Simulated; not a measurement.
# SrO: spectra, masses and deformation potentials

What do the bands imply for light and for carriers? Levels are solved on a fine mesh after the ground state. Runs: reference run (LAPW); unstrained (LAPW); under -2 GPa (LAPW); under 2 GPa (LAPW); under 4 GPa (LAPW); under 7 GPa (LAPW); under 10 GPa (LAPW); under 15 GPa (LAPW). Companion runs by PAW are cited.

The COD entry's cell or inner coordinates are ideal or old and differ from later refinements, so a difference from it is no clean test against experiment.

Program: an electronic-structure code. These are calculated values, not measurements.

## (1) The structure to begin with

Symmetry: Fm-3m, No. 225, cubic system. The conventional cell has a = 5.123 Å, b = 5.123 Å, c = 5.123 Å, α = 90.00°, β = 90.00°, γ = 90.00°. Sr (site symmetry m-3m) has 6 O at 2.56 Å as nearest neighbours. O (site symmetry m-3m) is surrounded by 6 Sr at 2.56 Å.

Coordinates:

```
CELL_PARAMETERS angstrom
2.56144 2.56144 0.00000
-2.56144 2.56144 0.00000
0.00000 2.56144 2.56144
ATOMIC_POSITIONS crystal
Sr 0.50000 0.50000 0.00000
O 0.00000 0.00000 0.00000
```

Cartesian axes are those of the input's lattice vectors. The structure goes back to a database entry.

## (2) Reference run, fine mesh, LAPW

The input, input.yaml:

```yaml
crystal:
  lattice:
    - [2.56144388316, 2.56144388316, 0.0]
    - [-2.56144388316, 2.56144388316, 0.0]
    - [0.0, 2.56144388316, 2.56144388316]
  atoms:
    - { symbol: Sr, position: [0.5, 0.5, 0.0] }
    - { symbol: O, position: [0.0, 0.0, 0.0] }
kpoints:
  mp_grid: { grid: [8, 8, 8] }
scf:
  occupations: { method: fixed }
hamiltonian:
  xc: pbesol
  pseudopotentials: { kind: all_electron, lapw: { basis_error: 0.001 } }
magnetization:
  noncollinear: true
  spin_orbit: true
output:
  forces: true
  stress: true
  eigenvalues: true
  eigenstates:
    nscf_kmesh: { grid: [12, 12, 12] }
    de_dk: true
    e_range: [-9, 13.19619684857]
checkpoint:
  write: ck
  write_wavefunctions: false
```

Run with:

```sh
dft run input.yaml --threads 1 --pin off --max-ram 3072MiB --backend cpu --events-out ev --progress --plain --runs-dir out
```

What it wrote, cut to the lines that bear on the results:

```text
LAPW: plane waves up to 7.623 Å⁻¹, error target 1.0e-3 eV per atom; Dirac's equation on spinors; O in spheres of 1.249 Å, 6 of its electrons in bands; Sr in spheres of 1.313 Å, 28 of its electrons in bands (how accurate: hamiltonian.pseudopotentials.lapw.basis_error, Limitations)
[...]
Pseudopotentials: kind: all_electron
Pseudopotential: Sr, LAPW, valence charge 28, lapw/all_electron/dirac/gaussian/Sr, Dirac's equation, gaussian nucleus
Pseudopotential: O, LAPW, valence charge 6, lapw/all_electron/dirac/gaussian/O, Dirac's equation, gaussian nucleus
Functional definition: PBEsol
[...]
davidson cushion auto → on  (no smearing: the cushion is to keep the highest requested band from converging to the state above it; pin scf.eigensolver.cushion to override)
non-collinear run that drives no moment, with spin-orbit: no starting moment large enough to seed its density (crystal.atoms[].spin), no starting occupations that ask for one, no magnetisation constraint and no magnetic field, so the semilocal B_xc is pinned to zero
Crystal: 2 atoms, lattice volume = 33.611 Å³
Basis set: ecut = 221.40185268416334 eV, 259 PW (Γ), exchange–correlation at level 2
Bands: 42, of which v1, the nominal top of the filled ones, is band 34 counted from 1 (33 counted from 0)
Symmetry: 48 space group operations + 48 with time reversal
Magnetic group: BNS 225.117 (UNI 1619), of the structure as read, at distance tolerance 3.2e-5 Å
k-points: 29 of 512
[...]
SCF iter   1: F=—  HF=-88522.267442 eV  |F-HF|=—  |Δ(HF+E_count)|=         —  Δρ=6.93e-2  dr2=2.46e0  dr2_m=0.00e0 (ungated)  ethr=7.23e-3  |M|=0.00e0 ∫|m|=0.00e0 μB  β_m=0.30  ⟨swp⟩=2.0  Hψ=7513  notcnv=0
[...]
the basis was enlarged: its passes take 178.3 KiB over the memory plan, 1 of 1 planned eigensolver slots
[...]
SCF iter  10: F=-88520.284056 eV  HF=-88520.284056 eV  |F-HF|=5.82e-11  |Δ(HF+E_count)|=  1.31e-10  Δρ=2.33e-8  dr2=2.08e-13  dr2_m=0.00e0 (ungated)  ethr=8.87e-12 (applied; sched 1.00e-12)  |M|=0.00e0 ∫|m|=0.00e0 μB  ⟨swp⟩=2.0  Hψ=3683  notcnv=0
[...]
NSCF: frozen V_eff on 72 k-points
SCF converged after 10 iterations
Magnetization: |M| = 0.0000 μB,  M = (+0.0000, +0.0000, +0.0000) μB
Absolute magnetization: 0.0000 μB (∫|m|)
  site 0: m = (+0.0000, +0.0000, +0.0000) μB, |m| = 0.0000 μB  (R = 1.31 Å)
  site 1: m = (+0.0000, +0.0000, +0.0000) μB, |m| = 0.0000 μB  (R = 1.25 Å)
Free energy (F): -88520.284056 eV
[...]
E sigma→0 (E₀):  -88520.284056 eV
Fermi energy:    9.392288 eV
[...]
--- Forces (eV/Å), atoms counted from 1 ---
  atom   1  Sr    -0.00000000     0.00000000    -0.00000000
  atom   2  O      0.00000000     0.00000000    -0.00000000
[...]
--- Stress (GPa, compression-positive) ---
       -0.026844      -0.000000      -0.000000
       -0.000000      -0.026844      -0.000000
       -0.000000      -0.000000      -0.026844
  P = ⅓ Tr σ = -0.0268 GPa (-0.268 kbar)
--- Band table (eV; the first three rows and the last of 29) ---
[...]
--- Fermi surface from the table of eigenstates not read: on its mesh, or on one of the eight of every second point, the electrons fill whole bands (an insulator's do; a metal wants a denser output.eigenstates.nscf_kmesh) ---
```

Run time: 50 s. Hardware: 1 thread of Intel Xeon Platinum 8488C (Sapphire Rapids), shared host; peak memory 0.43 GiB.

On the fine mesh the gap is 3.174 eV and the least direct gap 3.223 eV.

## (3) Reference run, band extrema, LAPW

The input, input.yaml:

```yaml
crystal:
  lattice:
    - [2.56144388316, 2.56144388316, 0.0]
    - [-2.56144388316, 2.56144388316, 0.0]
    - [0.0, 2.56144388316, 2.56144388316]
  atoms:
    - { symbol: Sr, position: [0.5, 0.5, 0.0] }
    - { symbol: O, position: [0.0, 0.0, 0.0] }
kpoints:
  mp_grid: { grid: [8, 8, 8] }
scf:
  occupations: { method: fixed }
hamiltonian:
  xc: pbesol
  pseudopotentials: { kind: all_electron, lapw: { basis_error: 0.001 } }
magnetization:
  noncollinear: true
  spin_orbit: true
output:
  eigenstates:
    kpoints:
      - [0.0, 0.0, -0.5]
      - [0.002038332, -0.002038332, -0.5]
      - [0.004076665, -0.004076665, -0.5]
      - [0.008153329, -0.008153329, -0.5]
      - [0.002038332, 0.002038332, -0.497961668]
      - [0.004076665, 0.004076665, -0.495923335]
      - [0.008153329, 0.008153329, -0.491846671]
      - [0.0, 0.0, -0.497961668]
      - [0.0, 0.0, -0.495923335]
      - [0.0, 0.0, -0.491846671]
      - [0.002882637, 0.0, -0.498558681]
      - [0.005765274, 0.0, -0.497117363]
      - [0.011530549, 0.0, -0.494234726]
      - [0.001441319, -0.001441319, -0.498558681]
      - [0.002882637, -0.002882637, -0.497117363]
      - [0.005765274, -0.005765274, -0.494234726]
      - [0.002353663, 0.0, -0.497646337]
      - [0.004707327, 0.0, -0.495292673]
      - [0.009414654, 0.0, -0.490585346]
      - [0.001664291, 0.0, -0.500832146]
      - [0.003328583, 0.0, -0.501664291]
      - [0.006657165, 0.0, -0.503328583]
      - [0.0, 0.0, 0.0]
      - [0.002038332, -0.002038332, 0.0]
      - [0.004076665, -0.004076665, 0.0]
      - [0.008153329, -0.008153329, 0.0]
      - [0.002038332, 0.002038332, 0.002038332]
      - [0.004076665, 0.004076665, 0.004076665]
      - [0.008153329, 0.008153329, 0.008153329]
      - [0.0, 0.0, 0.002038332]
      - [0.0, 0.0, 0.004076665]
      - [0.0, 0.0, 0.008153329]
      - [0.002882637, 0.0, 0.001441319]
      - [0.005765274, 0.0, 0.002882637]
      - [0.011530549, 0.0, 0.005765274]
      - [0.002353663, 0.0, 0.002353663]
      - [0.004707327, 0.0, 0.004707327]
      - [0.009414654, 0.0, 0.009414654]
      - [0.001664291, 0.0, -0.000832146]
      - [0.003328583, 0.0, -0.001664291]
      - [0.006657165, 0.0, -0.003328583]
      - [0.0, 0.0, 0.0]
      - [0.002038332, -0.002038332, 0.0]
      - [0.004076665, -0.004076665, 0.0]
      - [0.008153329, -0.008153329, 0.0]
      - [0.002038332, 0.002038332, 0.002038332]
      - [0.004076665, 0.004076665, 0.004076665]
      - [0.008153329, 0.008153329, 0.008153329]
      - [0.0, 0.0, 0.002038332]
      - [0.0, 0.0, 0.004076665]
      - [0.0, 0.0, 0.008153329]
      - [0.002882637, 0.0, 0.001441319]
      - [0.005765274, 0.0, 0.002882637]
      - [0.011530549, 0.0, 0.005765274]
      - [0.002353663, 0.0, 0.002353663]
      - [0.004707327, 0.0, 0.004707327]
      - [0.009414654, 0.0, 0.009414654]
      - [0.001664291, 0.0, -0.000832146]
      - [0.003328583, 0.0, -0.001664291]
      - [0.006657165, 0.0, -0.003328583]
      - [0.0, 0.0, -0.5]
      - [0.002038332, -0.002038332, -0.5]
      - [0.004076665, -0.004076665, -0.5]
      - [0.008153329, -0.008153329, -0.5]
      - [0.002038332, 0.002038332, -0.497961668]
      - [0.004076665, 0.004076665, -0.495923335]
      - [0.008153329, 0.008153329, -0.491846671]
      - [0.0, 0.0, -0.497961668]
      - [0.0, 0.0, -0.495923335]
      - [0.0, 0.0, -0.491846671]
      - [0.002882637, 0.0, -0.498558681]
      - [0.005765274, 0.0, -0.497117363]
      - [0.011530549, 0.0, -0.494234726]
      - [0.001441319, -0.001441319, -0.498558681]
      - [0.002882637, -0.002882637, -0.497117363]
      - [0.005765274, -0.005765274, -0.494234726]
      - [0.002353663, 0.0, -0.497646337]
      - [0.004707327, 0.0, -0.495292673]
      - [0.009414654, 0.0, -0.490585346]
      - [0.001664291, 0.0, -0.500832146]
      - [0.003328583, 0.0, -0.501664291]
      - [0.006657165, 0.0, -0.503328583]
    de_dk: true
    e_range: [-3, 6.17435559568]
checkpoint:
  read: ck
  post_process_only: true
```

Run with:

```sh
dft run input.yaml --threads 1 --pin off --max-ram 3072MiB --backend cpu --events-out ev --progress --plain --runs-dir out
```

What it wrote, cut to the lines that bear on the results:

```text
LAPW: plane waves up to 7.623 Å⁻¹, error target 1.0e-3 eV per atom; Dirac's equation on spinors; O in spheres of 1.249 Å, 6 of its electrons in bands; Sr in spheres of 1.313 Å, 28 of its electrons in bands (how accurate: hamiltonian.pseudopotentials.lapw.basis_error, Limitations)
[...]
[... 4 set-up lines as earlier in the session ...]
[...]
non-collinear run that drives no moment, with spin-orbit: no starting moment large enough to seed its density (crystal.atoms[].spin), no starting occupations that ask for one, no magnetisation constraint and no magnetic field, so the semilocal B_xc is pinned to zero
[...]
NSCF: frozen V_eff on 29 k-points
the basis was enlarged: its passes take 178.3 KiB over the memory plan, 1 of 1 planned eigensolver slots
SCF 1: post-processed at a frozen density
NSCF: frozen V_eff on 82 k-points
post-processed at a frozen density (a non-self-consistent diagonalisation pass)
Frozen density: held to its close (this run's Kohn–Sham map moves it by 0.935 times the closing residual that it is held to, a close tighter than 2.5e-8 e/Å³ being held as that figure; up to 4 times is held)
Magnetization: |M| = 0.0000 μB,  M = (+0.0000, +0.0000, +0.0000) μB
Absolute magnetization: 0.0000 μB (∫|m|)
  site 0: m = (+0.0000, +0.0000, +0.0000) μB, |m| = 0.0000 μB  (R = 1.31 Å)
  site 1: m = (+0.0000, +0.0000, +0.0000) μB, |m| = 0.0000 μB  (R = 1.25 Å)
Free energy (F): -88520.284056 eV
[...]
E sigma→0 (E₀):  -88520.284056 eV
Fermi energy:    9.392288 eV
[...]
--- Band table (eV; the first three rows and the last of 29) ---
[...]
```

Wall time 31 s (1 thread of Intel Xeon Platinum 8488C (Sapphire Rapids), shared host); peak memory 0.42 GiB.

Band extrema and masses (electron masses, negative for holes; branches count from the edge):

```
      side  k  valleys  level (eV)  direction  branch    mass
conduction  X        3       3.174        100       1   0.389
conduction  X        3       3.174        010       1   0.389
conduction  X        3       3.174        001       1   1.207
conduction  X        3       3.174        110       1   0.389
conduction  X        3       3.174        111       1   0.503
conduction  Γ        1       3.910        100       1   0.331
conduction  Γ        1       3.910        010       1   0.331
conduction  Γ        1       3.910        001       1   0.331
conduction  Γ        1       3.910        110       1   0.331
conduction  Γ        1       3.910        111       1   0.331
   valence  Γ        1       0.000        100       1  -4.283
   valence  Γ        1       0.000        100       2  -0.442
   valence  Γ        1      -0.064        100       3  -0.832
   valence  Γ        1       0.000        010       1  -4.283
   valence  Γ        1       0.000        010       2  -0.442
   valence  Γ        1      -0.064        010       3  -0.832
   valence  Γ        1       0.000        001       1  -4.283
   valence  Γ        1       0.000        001       2  -0.442
   valence  Γ        1      -0.064        001       3  -0.832
   valence  Γ        1       0.000        110       1  -1.613
   valence  Γ        1       0.000        110       2  -0.531
   valence  Γ        1      -0.064        110       3  -0.834
   valence  Γ        1       0.000        111       1  -1.218
   valence  Γ        1       0.000        111       2  -0.595
   valence  Γ        1      -0.064        111       3  -0.835
   valence  X        3      -0.048        100       1  -0.720
```

## (4) Unstrained, LAPW

The input, input.yaml:

```yaml
crystal:
  lattice:
    - [2.56144388316, 2.56144388316, 0.0]
    - [-2.56144388316, 2.56144388316, 0.0]
    - [0.0, 2.56144388316, 2.56144388316]
  atoms:
    - { symbol: Sr, position: [0.5, 0.5, 0.0] }
    - { symbol: O, position: [0.0, 0.0, 0.0] }
kpoints:
  mp_grid: { grid: [8, 8, 8] }
scf:
  occupations: { method: fixed }
  convergence: { dr2_threshold: 1.0e-10 }
hamiltonian:
  xc: pbesol
  pseudopotentials: { kind: all_electron, lapw: { basis_error: 0.0005 } }
magnetization:
  noncollinear: true
  spin_orbit: true
output:
  forces: true
  stress: true
  eigenstates:
    kpoints:
      - [0.0, 0.0, 0.0]
      - [-0.5, 0.5, 0.0]
      - [-0.5, -0.5, -0.5]
      - [0.0, 0.0, -0.5]
      - [0.0, -0.5, -0.5]
      - [0.0, 0.5, 0.0]
      - [-0.5, 0.0, 0.0]
      - [-0.5, 0.0, -0.5]
  eigenvalues: true
```

Run with:

```sh
dft run input.yaml --threads 1 --pin off --max-ram 3072MiB --backend cpu --events-out ev --progress --plain --runs-dir out
```

What it wrote, cut to the lines that bear on the results:

```text
LAPW: plane waves up to 7.927 Å⁻¹, error target 5.0e-4 eV per atom; Dirac's equation on spinors; O in spheres of 1.250 Å, 6 of its electrons in bands; Sr in spheres of 1.311 Å, 28 of its electrons in bands (how accurate: hamiltonian.pseudopotentials.lapw.basis_error, Limitations)
[...]
[... 4 set-up lines as earlier in the session ...]
[...]
davidson cushion auto → on  (no smearing: the cushion is to keep the highest requested band from converging to the state above it; pin scf.eigensolver.cushion to override)
[...]
NSCF: frozen V_eff on 8 k-points
SCF converged after 9 iterations
Magnetization: |M| = 0.0000 μB,  M = (+0.0000, +0.0000, +0.0000) μB
Absolute magnetization: 0.0000 μB (∫|m|)
  site 0: m = (+0.0000, +0.0000, +0.0000) μB, |m| = 0.0000 μB  (R = 1.31 Å)
  site 1: m = (+0.0000, +0.0000, +0.0000) μB, |m| = 0.0000 μB  (R = 1.25 Å)
Free energy (F): -88520.284345 eV
[...]
E sigma→0 (E₀):  -88520.284345 eV
Fermi energy:    9.392269 eV
[...]
--- Forces (eV/Å), atoms counted from 1 ---
  atom   1  Sr    -0.00000000    -0.00000000     0.00000000
  atom   2  O      0.00000000     0.00000000     0.00000000
[...]
--- Stress (GPa, compression-positive) ---
       -0.027334      -0.000000       0.000000
       -0.000000      -0.027334      -0.000000
        0.000000      -0.000000      -0.027334
  P = ⅓ Tr σ = -0.0273 GPa (-0.273 kbar)
--- Band table (eV; the first three rows and the last of 29) ---
[...]
```

Run time: 34 s. Hardware: 1 thread of Intel Xeon Platinum 8488C (Sapphire Rapids), shared host; peak memory 0.43 GiB.

Gap on the 8×8×8 mesh: 3.1743 eV.

## (5) Under -2 GPa, LAPW

Changes to input.yaml since step 4:

```diff
@@ -2,5 +2,5 @@
   lattice:
-    - [2.56144388316, 2.56144388316, 0.0]
-    - [-2.56144388316, 2.56144388316, 0.0]
-    - [0.0, 2.56144388316, 2.56144388316]
+    - [2.58036305133, 2.58036305133, 0.0]
+    - [-2.58036305133, 2.58036305133, 0.0]
+    - [0.0, 2.58036305133, 2.58036305133]
   atoms:
```

Run with:

```sh
dft run input.yaml --threads 1 --pin off --max-ram 3072MiB --backend cpu --events-out ev --progress --plain --runs-dir out
```

What it wrote, cut to the lines that bear on the results:

```text
LAPW: plane waves up to 7.869 Å⁻¹, error target 5.0e-4 eV per atom; Dirac's equation on spinors; O in spheres of 1.260 Å, 6 of its electrons in bands; Sr in spheres of 1.320 Å, 28 of its electrons in bands (how accurate: hamiltonian.pseudopotentials.lapw.basis_error, Limitations)
[...]
[... 4 set-up lines as earlier in the session ...]
[...]
davidson cushion auto → on  (no smearing: the cushion is to keep the highest requested band from converging to the state above it; pin scf.eigensolver.cushion to override)
[...]
NSCF: frozen V_eff on 8 k-points
SCF converged after 9 iterations
Magnetization: |M| = 0.0000 μB,  M = (+0.0000, +0.0000, +0.0000) μB
Absolute magnetization: 0.0000 μB (∫|m|)
  site 0: m = (+0.0000, +0.0000, +0.0000) μB, |m| = 0.0000 μB  (R = 1.32 Å)
  site 1: m = (+0.0000, +0.0000, +0.0000) μB, |m| = 0.0000 μB  (R = 1.26 Å)
Free energy (F): -88520.279510 eV
[...]
E sigma→0 (E₀):  -88520.279510 eV
Fermi energy:    9.117584 eV
[...]
--- Forces (eV/Å), atoms counted from 1 ---
  atom   1  Sr    -0.00000000    -0.00000000    -0.00000000
  atom   2  O      0.00000000    -0.00000000     0.00000000
[...]
--- Stress (GPa, compression-positive) ---
       -1.996295      -0.000000       0.000000
       -0.000000      -1.996295       0.000000
        0.000000       0.000000      -1.996295
  P = ⅓ Tr σ = -1.9963 GPa (-19.963 kbar)
--- Band table (eV; the first three rows and the last of 29) ---
[...]
```

It took 33 s on 1 thread of Intel Xeon Platinum 8488C (Sapphire Rapids), shared host; peak memory 0.43 GiB.

Gap on the 8×8×8 mesh: 3.1887 eV.

## (6) Under 2 GPa, LAPW

Changes to input.yaml since step 5:

```diff
@@ -2,5 +2,5 @@
   lattice:
-    - [2.58036305133, 2.58036305133, 0.0]
-    - [-2.58036305133, 2.58036305133, 0.0]
-    - [0.0, 2.58036305133, 2.58036305133]
+    - [2.54388641277, 2.54388641277, 0.0]
+    - [-2.54388641277, 2.54388641277, 0.0]
+    - [0.0, 2.54388641277, 2.54388641277]
   atoms:
```

Run with:

```sh
dft run input.yaml --threads 1 --pin off --max-ram 3072MiB --backend cpu --events-out ev --progress --plain --runs-dir out
```

What it wrote, cut to the lines that bear on the results:

```text
LAPW: plane waves up to 7.983 Å⁻¹, error target 5.0e-4 eV per atom; Dirac's equation on spinors; O in spheres of 1.241 Å, 6 of its electrons in bands; Sr in spheres of 1.303 Å, 28 of its electrons in bands (how accurate: hamiltonian.pseudopotentials.lapw.basis_error, Limitations)
[...]
[... 4 set-up lines as earlier in the session ...]
[...]
davidson cushion auto → on  (no smearing: the cushion is to keep the highest requested band from converging to the state above it; pin scf.eigensolver.cushion to override)
[...]
NSCF: frozen V_eff on 8 k-points
SCF converged after 9 iterations
Magnetization: |M| = 0.0000 μB,  M = (+0.0000, +0.0000, +0.0000) μB
Absolute magnetization: 0.0000 μB (∫|m|)
  site 0: m = (+0.0000, +0.0000, +0.0000) μB, |m| = 0.0000 μB  (R = 1.30 Å)
  site 1: m = (+0.0000, +0.0000, +0.0000) μB, |m| = 0.0000 μB  (R = 1.24 Å)
Free energy (F): -88520.280201 eV
[...]
E sigma→0 (E₀):  -88520.280201 eV
Fermi energy:    9.655167 eV
[...]
--- Forces (eV/Å), atoms counted from 1 ---
  atom   1  Sr    -0.00000000     0.00000000     0.00000000
  atom   2  O      0.00000000     0.00000000     0.00000000
[...]
--- Stress (GPa, compression-positive) ---
        2.000163       0.000000      -0.000000
        0.000000       2.000163      -0.000000
       -0.000000      -0.000000       2.000163
  P = ⅓ Tr σ = 2.0002 GPa (20.002 kbar)
--- Band table (eV; the first three rows and the last of 29) ---
[...]
```

It took 36 s on 1 thread of Intel Xeon Platinum 8488C (Sapphire Rapids), shared host; peak memory 0.43 GiB.

Gap on the 8×8×8 mesh: 3.1587 eV.

## (7) Under 4 GPa, LAPW

Changes to input.yaml since step 6:

```diff
@@ -2,5 +2,5 @@
   lattice:
-    - [2.54388641277, 2.54388641277, 0.0]
-    - [-2.54388641277, 2.54388641277, 0.0]
-    - [0.0, 2.54388641277, 2.54388641277]
+    - [2.52812307313, 2.52812307313, 0.0]
+    - [-2.52812307313, 2.52812307313, 0.0]
+    - [0.0, 2.52812307313, 2.52812307313]
   atoms:
```

Run with:

```sh
dft run input.yaml --threads 1 --pin off --max-ram 3072MiB --backend cpu --events-out ev --progress --plain --runs-dir out
```

What it wrote, cut to the lines that bear on the results:

```text
LAPW: plane waves up to 8.033 Å⁻¹, error target 5.0e-4 eV per atom; Dirac's equation on spinors; O in spheres of 1.233 Å, 6 of its electrons in bands; Sr in spheres of 1.295 Å, 28 of its electrons in bands (how accurate: hamiltonian.pseudopotentials.lapw.basis_error, Limitations)
[...]
[... 4 set-up lines as earlier in the session ...]
[...]
davidson cushion auto → on  (no smearing: the cushion is to keep the highest requested band from converging to the state above it; pin scf.eigensolver.cushion to override)
[...]
NSCF: frozen V_eff on 8 k-points
SCF converged after 10 iterations
Magnetization: |M| = 0.0000 μB,  M = (+0.0000, +0.0000, +0.0000) μB
Absolute magnetization: 0.0000 μB (∫|m|)
  site 0: m = (+0.0000, +0.0000, +0.0000) μB, |m| = 0.0000 μB  (R = 1.30 Å)
  site 1: m = (+0.0000, +0.0000, +0.0000) μB, |m| = 0.0000 μB  (R = 1.23 Å)
Free energy (F): -88520.268876 eV
[...]
E sigma→0 (E₀):  -88520.268876 eV
Fermi energy:    9.897985 eV
[...]
--- Forces (eV/Å), atoms counted from 1 ---
  atom   1  Sr    -0.00000000     0.00000000    -0.00000000
  atom   2  O      0.00000000     0.00000000     0.00000000
[...]
--- Stress (GPa, compression-positive) ---
        3.999252      -0.000000      -0.000000
       -0.000000       3.999252       0.000000
       -0.000000       0.000000       3.999252
  P = ⅓ Tr σ = 3.9993 GPa (39.993 kbar)
--- Band table (eV; the first three rows and the last of 29) ---
[...]
```

Wall time 45 s (1 thread of Intel Xeon Platinum 8488C (Sapphire Rapids), shared host); peak memory 0.43 GiB.

Gap on the 8×8×8 mesh: 3.1427 eV.

(Part 1 of 2 ends here.)
